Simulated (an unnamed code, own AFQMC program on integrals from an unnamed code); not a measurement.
# CuSiH₃ (singlet): quantum Monte Carlo beside coupled cluster, def2-SVP, part 2 of 2

unnamed code, Gaussian basis, and an in-house AFQMC program on its integrals; all values are calculated; def2-SVP, frozen cores. Earlier steps stand in the parts before.

**11. Phaseless AFQMC, single-determinant trial on RHF**

It reads the integrals that the CCSD(T) run on this determinant wrote.

On the command line:

```
> afqmc ham --method phaseless --trial hf --walkers 120 --populations 1 --least-time 40 --time-step 0.005 --steps-per-block 20 --equilibration-blocks 160 --max-blocks 600 --target-error 0.0015300000000000001 --factor-cut 1e-05 --seed 9145 --taylor-order 6
```

Log:

```text
orbitals 50  electrons 9 9  factors 427 of 668
reference energy -1929.26837315 Eh
CCSD correlation -0.41018822 Eh in 16 cycles, weight of the determinant in the CISD state 0.8521
energy of the start -1929.268373 Eh
 block  time / (1/Eh)  mean weight  energy / Eh
     1     0.100  1.0051  -1929.422427
     2     0.200  1.0023  -1929.495287
     3     0.300  1.0048  -1929.532981
     4     0.400  1.0007  -1929.581204
     5     0.500  1.0005  -1929.564463
     6     0.600  1.0033  -1929.576228
     7     0.700  1.0003  -1929.582578
     8     0.800  1.0028  -1929.656772
     9     0.900  1.0037  -1929.691038
    10     1.000  1.0016  -1929.722703
    20     2.000  0.9991  -1929.691756
    39     3.900  0.9973  -1929.682935
    58     5.800  1.0007  -1929.669597
    77     7.700  0.9991  -1929.683138
    96     9.600  1.0002  -1929.740835
   115    11.500  0.9965  -1929.673696
   134    13.400  0.9997  -1929.684535
   153    15.300  0.9988  -1929.665643
   172    17.200  0.9992  -1929.674215
   191    19.100  1.0015  -1929.693413
   210    21.000  0.9985  -1929.670347
   229    22.900  1.0005  -1929.676318
   248    24.800  1.0017  -1929.717845
   267    26.700  0.9997  -1929.702430
   286    28.600  0.9974  -1929.659256
   305    30.500  1.0029  -1929.667066
   324    32.400  1.0018  -1929.688545
   343    34.300  0.9994  -1929.749999
   362    36.200  0.9999  -1929.665972
   381    38.100  0.9992  -1929.676208
   400    40.000  1.0008  -1929.737661
   419    41.900  1.0004  -1929.726055
   438    43.800  1.0035  -1929.695191
   457    45.700  1.0007  -1929.684098
   476    47.600  0.9975  -1929.650729
   495    49.500  1.0024  -1929.722339
   514    51.400  0.9990  -1929.656517
   533    53.300  1.0026  -1929.634635
   552    55.200  0.9983  -1929.715321
   571    57.100  1.0004  -1929.715823
   590    59.000  1.0006  -1929.715577
   609    60.900  0.9993  -1929.705246
   628    62.800  1.0031  -1929.680561
   647    64.700  1.0005  -1929.732323
   666    66.600  1.0027  -1929.703469
   685    68.500  1.0000  -1929.726552
   704    70.400  1.0014  -1929.756956
   723    72.300  1.0024  -1929.673823
   742    74.200  0.9993  -1929.712416
blocks merged  error / Eh  count
     1  0.001485  600
     2  0.001850  300
     4  0.002258  150
     8  0.002552  75
    16  0.002491  37
    32  0.003208  18
    64  0.003564  9
energy -1929.706498 +/- 0.003208 Eh
```

Energy -52509.9889 ± 0.0873 eV. The run doesn't count as converged. Caveats: constraint bias not in the error; error not settled; error above the target.

**12. Free-projection AFQMC, CISD trial on RHF**

It reads the integrals that the CCSD(T) run on this determinant wrote.

On the command line:

```
> afqmc ham --method free --trial cisd --walkers 60 --time-step 0.03 --max-blocks 80 --target-error 0.00051 --factor-cut 1e-05 --seed 2787 --times 0,0.21,0.42,0.81,1.2,1.8,2.4,3 --taylor-order 8
```

Log:

```text
orbitals 50  electrons 9 9  factors 427 of 668
reference energy -1929.26837315 Eh
CCSD correlation -0.41018822 Eh in 16 cycles, weight of the determinant in the CISD state 0.8521
repeat  energy at the last time / Eh  error
    10  -1929.690951  0.006454
    20  -1929.691506  0.004938
    30  -1929.692849  0.004181
    40  -1929.697248  0.003977
    50  -1929.695796  0.003433
    60  -1929.694434  0.003089
    70  -1929.693076  0.002709
    80  -1929.692123  0.002381
time / (1/Eh)  energy / Eh  error  mean overlap
  0.00  -1929.680079  0.001166  1.1756
  0.21  -1929.688509  0.000873  1.1765
  0.42  -1929.691782  0.000863  1.1731
  0.81  -1929.693369  0.000950  1.1650
  1.20  -1929.693389  0.001269  1.1779
  1.80  -1929.694836  0.001594  1.1453
  2.40  -1929.697259  0.002512  1.1300
  3.00  -1929.692123  0.002381  1.1850
energy -1929.692123 +/- 0.002381 Eh
```

Energy -52509.5977 ± 0.0648 eV. The run doesn't count as converged. Caveats: remainder of the start not in the error; error above the target.

**13. UHF**

in.yaml reads:

```yaml
crystal:
  periodic: [false, false, false]
  atoms:
    - {symbol: Cu, position_ang: [-0.758988, 0.004438, 0.005181]}
    - {symbol: Si, position_ang: [1.496312, -0.008750, -0.010213]}
    - {symbol: H, position_ang: [2.044313, -1.396765, -0.009179]}
    - {symbol: H, position_ang: [2.064619, 0.684515, 1.182809]}
    - {symbol: H, position_ang: [2.048200, 0.676245, -1.215656]}
basis:
  gaussian: {orbitals: def2-SVP}
magnetization: {spin_polarized: true, initial_magnetization: 0}
hamiltonian: {xc: hf}
output: {orbitals: {seedname: orbitals}}
```

On the command line:

```
> dft run in.yaml --threads 1 --pin off --events-out ev --progress --plain --max-ram 1843MiB
```

Log:

```text
Functional definition: HF
  name "HF"
  cite "Fock, Z. Phys. 61, 126 (1930) doi:10.1007/BF01340294"
  parent pbe
  exchange = exact_x
  correlation = 0
668 factors; integrals over basis functions are off by at most 1.2e-3 eV
mean field evaluation 1: about -52493.9901 eV, gradient 3.4e1 eV
mean field evaluation 2: about -52494.0118 eV, gradient 3.4e1 eV
mean field evaluation 4: about -52497.9935 eV, gradient 1.9e0 eV
mean field evaluation 8: about -52498.0652 eV, gradient 2.4e-1 eV
mean field evaluation 16: about -52490.6368 eV, gradient 4.2e1 eV
mean field evaluation 32: about -52496.4694 eV, gradient 6.9e-1 eV
mean field -52498.06687383 eV, -1929.2683731454 hartree, gradient 2.3e-5 eV, S^2 0.000000; 0 other end points of the search recorded, 0 dependent functions left out
reference -52498.06687383 eV, -1929.2683731454 hartree; 23, 23 occupied and 41, 41 virtual orbitals, 668 factors
Total energy: -52498.06687383 eV, -1929.2683731454 hartree
```

It took 1.1 s on 1 thread of Arm Neoverse V1, shared host; peak memory 0.4 GiB.

From the report: ⟨S²⟩ of the determinant 0.000 (pure singlet: 0.00).

**14. All levels side by side**

On the RHF determinant, counted from CCSD(T) (a yardstick, not exact):

| level | energy (eV) | from CCSD(T) (meV) | statistical error (meV) |
| --- | --- | --- | --- |
| HF | -52498.0669 | +11643.3 |  |
| MP2 | -52509.4868 | +223.4 |  |
| CCSD | -52509.2287 | +481.5 |  |
| CCSD(T) | -52509.7101 | 0.0 |  |
| Phaseless AFQMC, CISD trial, step 0.005, 60 walkers | -52509.6447 | +65.5 | 29.7 |

The functionals' totals stand on their own zeros and serve differences with other points: PBE -52546.799 eV; r2SCAN -52556.623 eV; PBE0 -52547.777 eV; B3LYP -52559.856 eV; wB97M-V -52554.444 eV; B2PLYP -52545.022 eV.

**15. What came out**

What follows sums up all 2 parts.

| quantity | value |
| --- | --- |
| Phaseless AFQMC, CISD trial on RHF from CCSD(T) | +65.5 ± 29.7 meV |

In words: On RHF the phaseless walk with the CISD trial lies +65.5 meV from CCSD(T), within three error bars. Error bars are statistical and leave out the constraint, the time step and what remains of the start.
